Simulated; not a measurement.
**PdAu3 (I4/mmm): convergence test of the k-point mesh in Python**

How fine a k-point mesh does PdAu3 (I4/mmm) need? Aim: a convergence test of the k-point mesh, for PdAu3 (I4/mmm), run from a script.

Program: an electronic-structure code, driven from Python. Level of theory: DFT r2SCAN, plane waves, PAW. These are calculated values, not measurements.

### 1 The system

The structure is tetragonal, space group I4/mmm (No. 139). The conventional cell has a = 4.105 Å, b = 4.105 Å, c = 8.005 Å, α = 90.00°, β = 90.00°, γ = 90.00°. Pd (site symmetry 4/mmm) is surrounded by 12 Au at 2.87 to 2.90 Å. Around Au (site symmetry -4m2) lie 4 Pd at 2.87 Å and 8 Au at 2.87 to 2.90 Å. Au (site symmetry 4/mmm) is surrounded by 8 Au at 2.87 Å and 4 Pd at 2.90 Å.

No structure file is read: the coordinates are typed or built in the script.

### 2 The script

File kconv.py:

```python
import argparse

import dft as az
import matplotlib.pyplot as plt
from pymatgen.core import Lattice, Structure
from pymatgen.io.ase import AseAtomsAdaptor

parser = argparse.ArgumentParser(description="k-point test for PdAu3.")
parser.add_argument("--filling", required=True, help="how the bands are filled")
parser.add_argument("--smearing-width", type=float, required=True, help="smearing width (eV)")
parser.add_argument("--tolerance", type=float, required=True, help="SCF tolerance (eV)")
parser.add_argument("--functional", default="r2scan", help="exchange-correlation functional")
args = parser.parse_args()

pmg_structure = Structure(
    Lattice([(-2.0526, 2.0526, 4.00265), (2.0526, -2.0526, 4.00265), (2.0526, 2.0526, -4.00265)]),
    ["Pd", "Au", "Au", "Au"],
    [
        (0.0, 0.0, 0.0),
        (0.75, 0.25, 0.5),
        (0.25, 0.75, 0.5),
        (0.5, 0.5, 0.0),
    ],
)
system = az.Crystal.from_ase(AseAtomsAdaptor.get_atoms(pmg_structure))

base = system.calculation()
base = base.occupations(args.filling, width=args.smearing_width).scf(tolerance=args.tolerance)
base = base.functional(args.functional).stress()

rows = []
for value in [1.0, 0.6, 0.4, 0.3]:
    rep = base.kpoints(spacing=value).run().report
    rows.append((value, rep["free_energy_ev"] / len(rep["lattice"]["sites"]), rep["n_iterations"], sum(rep["stress_gpa"][i][i] for i in range(3)) / 3, rep["n_kpoints"]))

print("spacing (1/A)   F/atom (eV)    iterations       P (GPa)      k-points")
for row in rows:
    print(f"{str(row[0]):>12s}  {row[1]:12.5f}  {row[2]:12d}  {row[3]:12.3f}  {row[4]:12d}")

for row in rows[:-1]:
    shift = 1000 * (row[1] - rows[-1][1])
    print(f"{row[0]}: {shift:+.2f} meV/atom" + ("  (within 2 meV)" if abs(shift) < 2 else ""))
plt.figure(figsize=(4.5, 3))
plt.plot([str(row[0]) for row in rows], [1000 * (row[1] - rows[-1][1]) for row in rows], "o-")
plt.xlabel("spacing (1/A)")
plt.ylabel("F - F(last) (meV/atom)")
plt.tight_layout()
plt.savefig("kconv.png", dpi=100)
```

### 3 What the engine is handed

The engine receives this input (first run):

```yaml
crystal:
  lattice:
    - [-2.0526, 2.0526, 4.00265]
    - [2.0526, -2.0526, 4.00265]
    - [2.0526, 2.0526, -4.00265]
  atoms:
    - { symbol: Pd, position: [0.0, 0.0, 0.0] }
    - { symbol: Au, position: [0.75, 0.25, 0.5] }
    - { symbol: Au, position: [0.25, 0.75, 0.5] }
    - { symbol: Au, position: [0.5, 0.5, 0.0] }
kpoints:
  mp_grid:
    kspacing: 1.0
hamiltonian:
  xc: r2scan
scf:
  convergence:
    dr2_threshold: 1.0e-10
  occupations:
    method: fermi_dirac
    width: 0.15
output:
  stress: true
```

### 4 Launch

Started as:

```console
$ python kconv.py --filling fermi_dirac --smearing-width 0.15 --tolerance 1e-10
```

What it wrote:

```text
DeckWarning: basis.ecutwfc = 500 eV, auto-derived from the records' recommended cutoffs: set by Pd (their level for a meta-GGA)
spacing (1/A)   F/atom (eV)    iterations       P (GPa)      k-points
         1.0  -11619.19351            11        -0.219             6
         0.6  -11619.16632            11        -0.482            13
         0.4  -11619.17164            11        -0.505            30
         0.3  -11619.17246            11        -0.473            59
1.0: -21.04 meV/atom
0.6: +6.14 meV/atom
0.4: +0.82 meV/atom  (within 2 meV)
```

(Warnings from the package without file and line.)

Run time: 61 s. Hardware: 1 thread of Arm Neoverse V2, shared host; peak memory 0.89 GiB.

### 5 Inputs of later runs

The engine's inputs for the other runs:

Run 2, against run 1:

```diff
@@ -13 +13 @@
-    kspacing: 1.0
+    kspacing: 0.6
```

Run 3, against run 1:

```diff
@@ -13 +13 @@
-    kspacing: 1.0
+    kspacing: 0.4
```

Run 4, against run 1:

```diff
@@ -13 +13 @@
-    kspacing: 1.0
+    kspacing: 0.3
```

### 6 The engine's runs

The 4 runs, in the order started:

| run | k spacing | energy from run 4 (meV/atom) | pressure (GPa) | SCF cycles | CPU time (s) |
| --- | --- | --- | --- | --- | --- |
| 1 | 1 | -21.04 | -0.22 | 11 | 5.5 |
| 2 | 0.6 | 6.14 | -0.48 | 11 | 8.4 |
| 3 | 0.4 | 0.82 | -0.51 | 11 | 16 |
| 4 | 0.3 | 0.00 | -0.47 | 11 | 29 |

Energies are free energies F = E - TS of the smeared occupations. 

### 7 Results

| quantity | value |
| --- | --- |
| runs compared | 4 |
| last run but one, from the last | +0.82 meV/atom |
| within 5 meV/atom of the last run from | 0.4 |

**Reading.** From a spacing of 0.4 (6×6×6) on it stays within 2 meV an atom of the value at a spacing of 0.3 (8×8×8); the first row (a spacing of 1.0 (3×3×3)) is off by 21.0 meV and the last but one by 0.82 meV. That rests on few rows after larger swings, so the series isn't shown to be converged. This holds for F at a smearing of 0.15 eV; a narrower one needs a denser mesh. It goes up and down, since the sum over k-points isn't variational. The pressure moves from -0.22 to -0.47 GPa. The last run costs about 5.3 times the first. The run is spin-unpolarised. A Fermi-Dirac width this large means warm electrons, whose thermal share enters the free energy. Pressure is positive in compression. Spin-orbit coupling, which matters for elements this heavy, is left out. This cell is a computed structure, which may not be the phase found in nature. Shifts are counted from the finest mesh, which is itself no proven limit.
